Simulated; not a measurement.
# C₃H₈Al radical: a spread of methods and bases, part 2 of 2

Gaussian basis; the settings change from run to run.

**9. revPBE0/def2-TZVP**

This run has coordinates scaled by 1.05, D4 dispersion.

Input file in.yaml:

```yaml
crystal:
  periodic: [false, false, false]
  atoms:
    - {symbol: C, position_ang: [-1.247447, 1.796548, -0.223408]}
    - {symbol: Al, position_ang: [-0.090917, 0.141927, -0.014829]}
    - {symbol: C, position_ang: [0.212778, -0.659359, 1.851609]}
    - {symbol: C, position_ang: [0.760083, -0.721420, -1.672633]}
    - {symbol: H, position_ang: [-1.470450, 2.306677, -1.223257]}
    - {symbol: H, position_ang: [-1.760897, 2.338621, 0.643887]}
    - {symbol: H, position_ang: [-0.179168, -1.739703, 1.904733]}
    - {symbol: H, position_ang: [1.334128, -0.714682, 2.101722]}
    - {symbol: H, position_ang: [-0.301141, -0.063133, 2.686546]}
    - {symbol: H, position_ang: [0.372974, -1.794694, -1.821081]}
    - {symbol: H, position_ang: [1.901191, -0.807420, -1.557356]}
    - {symbol: H, position_ang: [0.549822, -0.141532, -2.640233]}
basis:
  gaussian: {orbitals: def2-TZVP}
magnetization: {spin_polarized: true, initial_magnetization: 1}
hamiltonian: {xc: {name: revPBE0}, dispersion: d4}
```

Started as:

```
dft run in.yaml --threads 4 --pin off --events-out ev --progress --plain --max-ram 10444MiB
```

What it wrote:

```text
Functional definition: revPBE0
  name "revPBE0"
  cite "Zhang & Yang, Phys. Rev. Lett. 80, 890 (1998) doi:10.1103/PhysRevLett.80.890"
  cite "Adamo & Barone, J. Chem. Phys. 110, 6158 (1999) doi:10.1063/1.478522"
  cite "Perdew, Burke & Ernzerhof, Phys. Rev. Lett. 77, 3865 (1996) doi:10.1103/PhysRevLett.77.3865"
  parameter a = 0.25
  parameter kappa = 1.245
  parameter beta = 0.06672455060314922
  exchange = (1 - a)*pbe_x(kappa = kappa, mu = beta*pi^2/3) + a*exact_x
  correlation = pbe_c(beta = beta)
1171 factors; their error is unknown
mean field evaluation 1: about -9824.0879 eV, gradient 5.0e1 eV
mean field evaluation 2: about -9820.3171 eV, gradient 5.3e1 eV
mean field evaluation 4: about -9835.6545 eV, gradient 1.4e0 eV
mean field evaluation 8: about -9835.6681 eV, gradient 2.6e-1 eV
mean field evaluation 16: about -9835.6684 eV, gradient 5.6e-5 eV
mean field -9835.66835509 eV, -361.4541451941 hartree, gradient 1.7e-5 eV, S^2 0.754720; 0 other end points of the search recorded, 0 dependent functions left out
reference -9835.66840120 eV, -361.4541468888 hartree; 20, 19 occupied and 158, 159 virtual orbitals, 1171 factors
Total energy: -9836.07872951 eV, -361.4692261761 hartree
```

It took 2.1 s on 4 threads of Arm Neoverse V2, shared host.

⟨S²⟩ 0.755.

**10. CAM-B3LYP/def2-SVPD**

Input file in.yaml:

```yaml
crystal:
  periodic: [false, false, false]
  atoms:
    - {symbol: C, position_ang: [-1.188045, 1.710998, -0.212770]}
    - {symbol: Al, position_ang: [-0.086588, 0.135169, -0.014122]}
    - {symbol: C, position_ang: [0.202645, -0.627961, 1.763437]}
    - {symbol: C, position_ang: [0.723888, -0.687067, -1.592984]}
    - {symbol: H, position_ang: [-1.400429, 2.196835, -1.165006]}
    - {symbol: H, position_ang: [-1.677045, 2.227258, 0.613226]}
    - {symbol: H, position_ang: [-0.170636, -1.656860, 1.814031]}
    - {symbol: H, position_ang: [1.270598, -0.680650, 2.001640]}
    - {symbol: H, position_ang: [-0.286801, -0.060127, 2.558616]}
    - {symbol: H, position_ang: [0.355214, -1.709232, -1.734363]}
    - {symbol: H, position_ang: [1.810658, -0.768971, -1.483196]}
    - {symbol: H, position_ang: [0.523640, -0.134792, -2.514507]}
basis:
  gaussian: {orbitals: def2-SVPD}
magnetization: {spin_polarized: true, initial_magnetization: 1}
hamiltonian: {xc: {name: CAM-B3LYP}}
output: {forces: true}
```

The command is unchanged.

What it wrote:

```text
Functional definition: CAM-B3LYP
  name "CAM-B3LYP"
  cite "Yanai, Tew & Handy, Chem. Phys. Lett. 393, 51 (2004) doi:10.1016/j.cplett.2004.06.011"
  cite "Iikura, Tsuneda, Yanai & Hirao, J. Chem. Phys. 115, 3540 (2001) doi:10.1063/1.1383587"
  cite "Becke, Phys. Rev. A 38, 3098 (1988) doi:10.1103/PhysRevA.38.3098"
  cite "Lee, Yang & Parr, Phys. Rev. B 37, 785 (1988) doi:10.1103/PhysRevB.37.785"
  cite "Vosko, Wilk & Nusair, Can. J. Phys. 58, 1200 (1980) doi:10.1139/p80-159"
  parameter alpha = 0.19
  parameter beta = 0.46
  parameter omega = 0.33/bohr
  parameter ac = 0.81
  # Exact exchange under (alpha + beta erf(omega r))/r, Becke's under what is left of 1/r.
  exchange = (1 - alpha - beta)*b88_x + beta*b88_x_sr(omega) + alpha*exact_x + beta*exact_x_lr(omega)
  correlation = (1 - ac)*vwn5_c + ac*lyp_c
1257 factors; their error is unknown
563 factors; integrals over basis functions are off by at most 8.2e-6 eV
mean field evaluation 1: about -9823.0723 eV, gradient 4.1e1 eV
mean field evaluation 2: about -9824.8959 eV, gradient 3.5e1 eV
mean field evaluation 4: about -9831.0800 eV, gradient 8.0e-1 eV
mean field evaluation 8: about -9831.0993 eV, gradient 1.3e-1 eV
mean field evaluation 16: about -9831.0994 eV, gradient 4.8e-5 eV
mean field -9831.09940167 eV, -361.2862392529 hartree, gradient 4.8e-5 eV, S^2 0.752799; 0 other end points of the search recorded, 0 dependent functions left out
the calculation of the forces begins
reference -9831.09955770 eV, -361.2862449869 hartree; 20, 19 occupied and 128, 129 virtual orbitals, 1257 factors
Total energy: -9831.09955770 eV, -361.2862449869 hartree
Atom 0 at    -1.188045     1.710998    -0.212770 Å, force     0.117453    -0.171034     0.021428 eV/Å
Atom 1 at    -0.086588     0.135169    -0.014122 Å, force     0.010092    -0.011271     0.001759 eV/Å
Atom 2 at     0.202645    -0.627961     1.763437 Å, force    -0.051297     0.119305    -0.240439 eV/Å
Atom 3 at     0.723888    -0.687067    -1.592984 Å, force    -0.121579     0.126851     0.209346 eV/Å
Atom 4 at    -1.400429     2.196835    -1.165006 Å, force    -0.040544     0.097499    -0.200040 eV/Å
Atom 5 at    -1.677045     2.227258     0.613226 Å, force    -0.099045     0.104000     0.174638 eV/Å
Atom 6 at    -0.170636    -1.656860     1.814031 Å, force    -0.063208    -0.206109     0.027634 eV/Å
Atom 7 at     1.270598    -0.680650     2.001640 Å, force     0.208252    -0.023209     0.063876 eV/Å
Atom 8 at    -0.286801    -0.060127     2.558616 Å, force    -0.091698     0.100806     0.175650 eV/Å
Atom 9 at     0.355214    -1.709232    -1.734363 Å, force    -0.057117    -0.204567    -0.041084 eV/Å
Atom 10 at     1.810658    -0.768971    -1.483196 Å, force     0.217980    -0.029475     0.005078 eV/Å
Atom 11 at     0.523640    -0.134792    -2.514507 Å, force    -0.029289     0.097204    -0.197847 eV/Å
Dipole moment:    -0.021115     0.030093    -0.003849 e Å
```

Run time: 3 s. Hardware: 4 threads of Arm Neoverse V2, shared host; peak memory 0.53 GiB.

Largest force 0.273 eV/Å, dipole 0.18 D, ⟨S²⟩ 0.753.

**11. All runs side by side**

| level | charge | multiplicity | geometry | functions | energy (eV) | time |
| --- | --- | --- | --- | --- | --- | --- |
| wPBEh/6-31G | 0 | 2 | shaken | 56 | -9827.103 | 1.2 s |
| PBEsol/cc-pVTZ-DK | 0 | 2 | relaxed | 236 | -9815.227 | 2.3 s |
| B3LYP/x2c-TZVPPall | 0 | 2 | shaken | 247 | -9853.057 | 3.5 s |
| rPW86-PBE/def2-mTZVP | 0 | 2 | relaxed | 103 | -9853.568 | 3.1 s |
| rPW86-PBE/cc-pVDZ | 0 | 2 | relaxed | 100 | -9852.055 | 2.3 s |
| RPA/aug-cc-pVTZ | 0 | 2 | relaxed | 372 | -9822.510 | 2.9 s |
| SVWN5/def2-TZVPP | 0 | 2 | relaxed | 247 | -9778.736 | 1.4 s |
| revPBE0/def2-TZVP | 0 | 2 | scaled | 178 | -9836.079 | 2.1 s |
| CAM-B3LYP/def2-SVPD | 0 | 2 | relaxed | 148 | -9831.100 | 3 s |

**12. What came out**

This closing draws on all 2 parts.

```
                                         quantity                      value
                                             runs                          9
                                         quickest         wPBEh/6-31G, 1.2 s
                                          slowest  B3LYP/x2c-TZVPPall, 3.5 s
spread of total energies, same state and geometry                    74.8 eV
                  dipole, same state and geometry             0.18 to 0.20 D
```

**Reading.** B3LYP/x2c-TZVPPall took 3 times as long as wPBEh/6-31G. The jobs differ in tasks and options as well as level. The totals spread over 75 eV; they can't be compared across methods or bases. Some of these runs are scalar-relativistic and others not, which shifts the totals of all-electron atoms past neon by eV; core potentials, where a basis has them, take the core out of the total altogether. At the PBE0-D4/def2-TZVP geometry and in the same state, runs without warnings or point charges leave forces up to 0.54 eV/Å (rPW86-PBE/cc-pVDZ), against 5.8 eV/Å where the atoms were moved.
